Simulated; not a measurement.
# CsK3: energies, forces and stress near the listed structure, part 2 of 2

Aim: see how energy, forces, stress and gap of CsK3 answer to further strains and shifts, swapped elements, distortions that keep the symmetry. Nothing is relaxed unless a step says so.

DFT PBEsol, scalar-relativistic, plane waves, PAW. The steps go on from the part before.

## 5. Substitution of an element, cell strained: K → Li

input.yaml

```yaml
crystal:
  lattice:
    - [6.0443464561, 0.0, 0.0]
    - [0.0, 6.0443464561, 0.0]
    - [0.0, 0.0, 6.0443464561]
  atoms:
    - { symbol: Li, position: [0.0, 0.5, 0.5] }
    - { symbol: Li, position: [0.5, 0.0, 0.5] }
    - { symbol: Li, position: [0.5, 0.5, 0.0] }
    - { symbol: Cs, position: [0.0, 0.0, 0.0] }
basis:
  ecutwfc: 420
kpoints:
  mp_grid: { grid: [8, 8, 8] }
hamiltonian:
  xc: pbesol
scf:
  occupations: { method: gaussian, width: 0.1 }
output:
  forces: true
  stress: true
  eigenvalues: true
```

Command:

```bash
$ dft run input.yaml --threads 1 --pin off --max-ram 1331MiB --backend cpu --events-out ev --progress --plain --runs-dir out
```

Log, cut to the lines that bear on the results:

```text
Warning: RAYON_NUM_THREADS=1 ignored (pool sized by the plan → 1); use --threads N
[...]
Pseudopotentials: kind: paw
Pseudopotential: Li, paw, valence charge 3, recommended cutoff 420 eV (normal), Li.paw
Pseudopotential: Cs, paw, valence charge 9, recommended cutoff 420 eV (normal), Cs.paw
Functional definition: PBEsol
[...]
Crystal: 4 atoms, lattice volume = 220.825 Å³
Basis set: ecut = 420 eV, 4385 PW (Γ), exchange–correlation on 90×90×90 points (8 copies of the dense FFT grid, shifted against one another)
Bands: 13, of which v1, the nominal top of the filled ones, is band 9 counted from 1 (8 counted from 0)
Symmetry: 48 space group operations
Space group: Pm-3m (ITA 221), of the structure as read, at distance tolerance 6.0e-5 Å
k-points: 35 of 512
[...]
SCF iter   1: F=—  HF=-6193.284950 eV  |F-HF|=—  |Δ(HF+E_count)|=         —  Δρ=1.69e-3  dr2=1.42e-2  ethr=1.77e-3  ⟨swp⟩=6.4  Hψ=2999  notcnv=0
[...]
SCF iter   7: F=-6193.278584 eV  HF=-6193.278584 eV  |F-HF|=5.09e-9  |Δ(HF+E_count)|=   5.17e-8  Δρ=1.69e-6  dr2=9.55e-9  ethr=5.56e-10  ⟨swp⟩=5.9  Hψ=2037  notcnv=0
[...]
SCF converged after 7 iterations
Free energy (F): -6193.278584 eV
[...]
E sigma→0 (E₀):  -6193.269131 eV
Entropy (-TS):   -0.018906 eV (-4.727 meV/atom)
Fermi energy:    0.821990 eV
[...]
--- Forces (eV/Å), atoms counted from 1 ---
  atom   1  Li     0.00000000     0.00000000    -0.00000000
  atom   2  Li     0.00000000    -0.00000000    -0.00000000
  atom   3  Li     0.00000000     0.00000000    -0.00000000
  atom   4  Cs    -0.00000000     0.00000000    -0.00000000
[...]
--- Stress (GPa, compression-positive) ---
       -1.187096      -0.000000       0.000000
        0.000000      -1.187096       0.000000
        0.000000       0.000000      -1.187096
  P = ⅓ Tr σ = -1.1871 GPa (-11.871 kbar)
--- Band table (eV; the first three rows and the last of 35) ---
  k-point 0: bands = ["-46.8393", "-46.8392", "-46.8392", "-22.2713", "-9.0781", "-9.0781", "-9.0781", "-1.4698", "1.7218", "1.7218", "2.0299", "2.0299", "2.0299"]
[...]
```

It took 14 s on 1 thread of an x86-64 CPU, shared host; peak memory 0.47 GiB.

## 6. The same system, input altered

Changes to input.yaml since step 5:

```diff
@@ -16,7 +16,9 @@
   xc: pbesol
+  hubbard: { sites: [{ species: Li, l: p, u_eff: 20.0 }] }
 scf:
   occupations: { method: gaussian, width: 0.1 }
+  max_iter: 80
 output:
   forces: true
+  eigenvalues: true
   stress: true
-  eigenvalues: true
```

Command:

```bash
$ dft run input.yaml --threads 1 --pin off --max-ram 1331MiB --backend cpu --events-out ev --progress --plain --runs-dir out
```

Log, cut to the lines that bear on the results:

```text
Warning: RAYON_NUM_THREADS=1 ignored (pool sized by the plan → 1); use --threads N
Li: projections on atomic orbitals take those of the free atom 1s2 2s1, of charge +0.00 (hamiltonian.pseudopotentials.projection_atoms); the dataset's partial waves leave at most 8.9e-11 of an orbital's norm unspanned inside its sphere
Li: the file doesn't list 2p, so it is added from the neutral free atom; the dataset's partial waves leave at most 2.1e-5 of an orbital's norm unspanned inside its sphere
Cs: projections on atomic orbitals take those of the free atom [Kr 4d10] 5s2 5p6 6s1, of charge +0.00 (hamiltonian.pseudopotentials.projection_atoms); the dataset's partial waves leave at most 8.5e-6 of an orbital's norm unspanned inside its sphere
[...]
[... 2 set-up lines as earlier in the session ...]
[...]
SCF converged after 9 iterations
Free energy (F): -6185.210522 eV
[...]
E sigma→0 (E₀):  -6185.194764 eV
Entropy (-TS):   -0.031515 eV (-7.879 meV/atom)
Fermi energy:    2.366794 eV
[...]
--- Forces (eV/Å), atoms counted from 1 ---
  atom   1  Li     0.00000000     0.00000000    -0.00000000
  atom   2  Li     0.00000000    -0.00000000    -0.00000000
  atom   3  Li    -0.00000000     0.00000000     0.00000000
  atom   4  Cs    -0.00000000     0.00000000     0.00000000
[...]
--- Stress (GPa, compression-positive) ---
        4.504758      -0.000000       0.000000
        0.000000       4.504758       0.000000
        0.000000       0.000000       4.504758
  P = ⅓ Tr σ = 4.5048 GPa (45.048 kbar)
--- Band table (eV; the first three rows and the last of 35) ---
  k-point 0: bands = ["-46.0722", "-46.0720", "-46.0720", "-21.7569", "-8.5064", "-8.5064", "-8.5064", "-1.3933", "1.8591", "1.8591", "4.1340", "4.4609", "4.4609"]
[...]
Occupation matrices written to <dir>
```

It took 23 s on 1 thread of an x86-64 CPU, shared host; peak memory 0.54 GiB.

## 7. Checking the result

The run converged and reported no error, with warnings (filled band counts differ across k points). That alone doesn't make the input a sound one.

In the input, hamiltonian.hubbard.sites is [{species: Li, l: p, u_eff: 20.0}]. A U of this value distorts the shell's occupations and the levels near the Fermi energy.

To undo it: delete hamiltonian.hubbard.sites.

```tsv
run	ending	energy change	pressure (GPa)	gap (eV)	force (eV/Å)	cycles	time
step 5	converged	0	-1.2	0.00	0.00	7	14 s
altered	converged	+2.02 eV/atom (U changed: no physical gain or loss)	4.5	0.00	0.00	9	23 s
```

Changing the Hubbard U moves the energy by +2.02 eV/atom, and the pressure goes from -1.2 to 4.5 GPa. The U term adds an energy of its own, so the shift says nothing about which run is better. Cost: 9 SCF cycles against 7, 23 s against 14 s.

## 8. A change within the space group

The change: strain xx, yy, zz, yz, xz, xy = +2.5, +2.5, +2.5, +0.0, +0.0, +0.0 %.

input.yaml

```yaml
crystal:
  lattice:
    - [7.2093071732, 0.0, 0.0]
    - [0.0, 7.2093071732, 0.0]
    - [0.0, 0.0, 7.2093071732]
  atoms:
    - { symbol: K, position: [0.0, 0.5, 0.5] }
    - { symbol: K, position: [0.5, 0.0, 0.5] }
    - { symbol: K, position: [0.5, 0.5, 0.0] }
    - { symbol: Cs, position: [0.0, 0.0, 0.0] }
basis:
  ecutwfc: 420
kpoints:
  mp_grid: { grid: [6, 6, 6] }
hamiltonian:
  xc: pbesol
scf:
  occupations: { method: gaussian, width: 0.1 }
output:
  forces: true
  stress: true
  eigenvalues: true
```

Command:

```bash
$ dft run input.yaml --threads 1 --pin off --max-ram 1331MiB --backend cpu --events-out ev --progress --plain --runs-dir out
```

Log, cut to the lines that bear on the results:

```text
Warning: RAYON_NUM_THREADS=1 ignored (pool sized by the plan → 1); use --threads N
[...]
[... 4 set-up lines as earlier in the session ...]
[...]
Crystal: 4 atoms, lattice volume = 374.697 Å³
Basis set: ecut = 420 eV, 7249 PW (Γ), exchange–correlation on 100×100×100 points (8 copies of the dense FFT grid, shifted against one another)
Bands: 22, of which v1, the nominal top of the filled ones, is band 18 counted from 1 (17 counted from 0)
[... 1 set-up line as earlier in the session ...]
Space group: Pm-3m (ITA 221), of the structure as read, at distance tolerance 7.2e-5 Å
k-points: 20 of 216
[...]
SCF iter   1: F=—  HF=-10133.777872 eV  |F-HF|=—  |Δ(HF+E_count)|=         —  Δρ=9.21e-4  dr2=3.41e-3  ethr=1.77e-3  ⟨swp⟩=7.0  Hψ=2173  notcnv=0
[...]
SCF iter   6: F=-10133.778498 eV  HF=-10133.778498 eV  |F-HF|=9.91e-9  |Δ(HF+E_count)|=   8.71e-9  Δρ=1.67e-6  dr2=4.43e-8  ethr=2.78e-10  ⟨swp⟩=8.1  Hψ=2096  notcnv=0
[...]
SCF converged after 6 iterations
Free energy (F): -10133.778498 eV
[...]
E sigma→0 (E₀):  -10133.768973 eV
Entropy (-TS):   -0.019050 eV (-4.763 meV/atom)
Fermi energy:    1.394528 eV
[...]
--- Forces (eV/Å), atoms counted from 1 ---
  atom   1  K      0.00000000    -0.00000000     0.00000000
  atom   2  K     -0.00000000    -0.00000000    -0.00000000
  atom   3  K      0.00000000    -0.00000000     0.00000000
  atom   4  Cs    -0.00000000     0.00000000    -0.00000000
[...]
--- Stress (GPa, compression-positive) ---
       -0.368948       0.000000       0.000000
       -0.000000      -0.368948       0.000000
        0.000000       0.000000      -0.368948
  P = ⅓ Tr σ = -0.3689 GPa (-3.689 kbar)
--- Band table (eV; the first three rows and the last of 20) ---
[... band rows left out ...]
[...]
```

Wall time 22 s (1 thread of an x86-64 CPU, shared host); peak memory 0.55 GiB.

## 9. A change within the space group

Against the listed cell: strain xx, yy, zz, yz, xz, xy = +0.2, +0.2, +0.2, +0.0, +0.0, +0.0 %.

Changes to input.yaml since step 8:

```diff
@@ -2,5 +2,5 @@
   lattice:
-    - [7.2093071732, 0.0, 0.0]
-    - [0.0, 7.2093071732, 0.0]
-    - [0.0, 0.0, 7.2093071732]
+    - [7.0511762455, 0.0, 0.0]
+    - [0.0, 7.0511762455, 0.0]
+    - [0.0, 0.0, 7.0511762455]
   atoms:
```

Command:

```bash
$ dft run input.yaml --threads 1 --pin off --max-ram 1331MiB --backend cpu --events-out ev --progress --plain --runs-dir out
```

Log, cut to the lines that bear on the results:

```text
Warning: RAYON_NUM_THREADS=1 ignored (pool sized by the plan → 1); use --threads N
[...]
[... 4 set-up lines as earlier in the session ...]
[...]
Crystal: 4 atoms, lattice volume = 350.578 Å³
Basis set: ecut = 420 eV, 6859 PW (Γ), exchange–correlation on 96×96×96 points (8 copies of the dense FFT grid, shifted against one another)
Bands: 22, of which v1, the nominal top of the filled ones, is band 18 counted from 1 (17 counted from 0)
[... 1 set-up line as earlier in the session ...]
Space group: Pm-3m (ITA 221), of the structure as read, at distance tolerance 7.1e-5 Å
k-points: 20 of 216
[...]
SCF iter   1: F=—  HF=-10133.824617 eV  |F-HF|=—  |Δ(HF+E_count)|=         —  Δρ=9.85e-4  dr2=4.72e-3  ethr=1.77e-3  ⟨swp⟩=7.0  Hψ=2246  notcnv=0
[...]
SCF iter   7: F=-10133.824876 eV  HF=-10133.824876 eV  |F-HF|=4.27e-9  |Δ(HF+E_count)|=   5.84e-8  Δρ=1.77e-6  dr2=3.13e-8  ethr=2.78e-10  ⟨swp⟩=8.2  Hψ=2119  notcnv=0
[...]
SCF converged after 7 iterations
Free energy (F): -10133.824876 eV
[...]
E sigma→0 (E₀):  -10133.815468 eV
Entropy (-TS):   -0.018814 eV (-4.704 meV/atom)
Fermi energy:    1.642741 eV
[...]
--- Forces (eV/Å), atoms counted from 1 ---
  atom   1  K      0.00000000    -0.00000000     0.00000000
  atom   2  K      0.00000000    -0.00000000     0.00000000
  atom   3  K      0.00000000    -0.00000000     0.00000000
  atom   4  Cs     0.00000000     0.00000000     0.00000000
[...]
--- Stress (GPa, compression-positive) ---
       -0.239686       0.000000       0.000000
        0.000000      -0.239686       0.000000
        0.000000       0.000000      -0.239686
  P = ⅓ Tr σ = -0.2397 GPa (-2.397 kbar)
--- Band table (eV; the first three rows and the last of 20) ---
[... band rows left out ...]
[...]
```

It took 19 s on 1 thread of an x86-64 CPU, shared host; peak memory 0.53 GiB.

## 10. Summary of results

This closing draws on all 2 parts.

```
step                                               case  energy (meV/atom)  pressure (GPa)  largest force (eV/Å)  gap on the mesh (eV)
   2                    a change within the space group               +0.0            -0.1                  0.00                  0.00
   3                         a change within a subgroup              +14.1            -0.3                  0.00                  0.00
   5  substitution of an element, cell strained: K → Li                n/a            -1.2                  0.00                  0.00
   8                    a change within the space group              +17.5            -0.4                  0.00                  0.00
   9                    a change within the space group               +5.8            -0.2                  0.00                  0.00
```

Energies are counted from step 2, with the smearing taken to zero. Other atoms or functionals have another zero of energy (n/a). A gap of 0.00 means none on the mesh at this level.

In words: The distorted cells of the listed formula and level show no gap on the mesh.
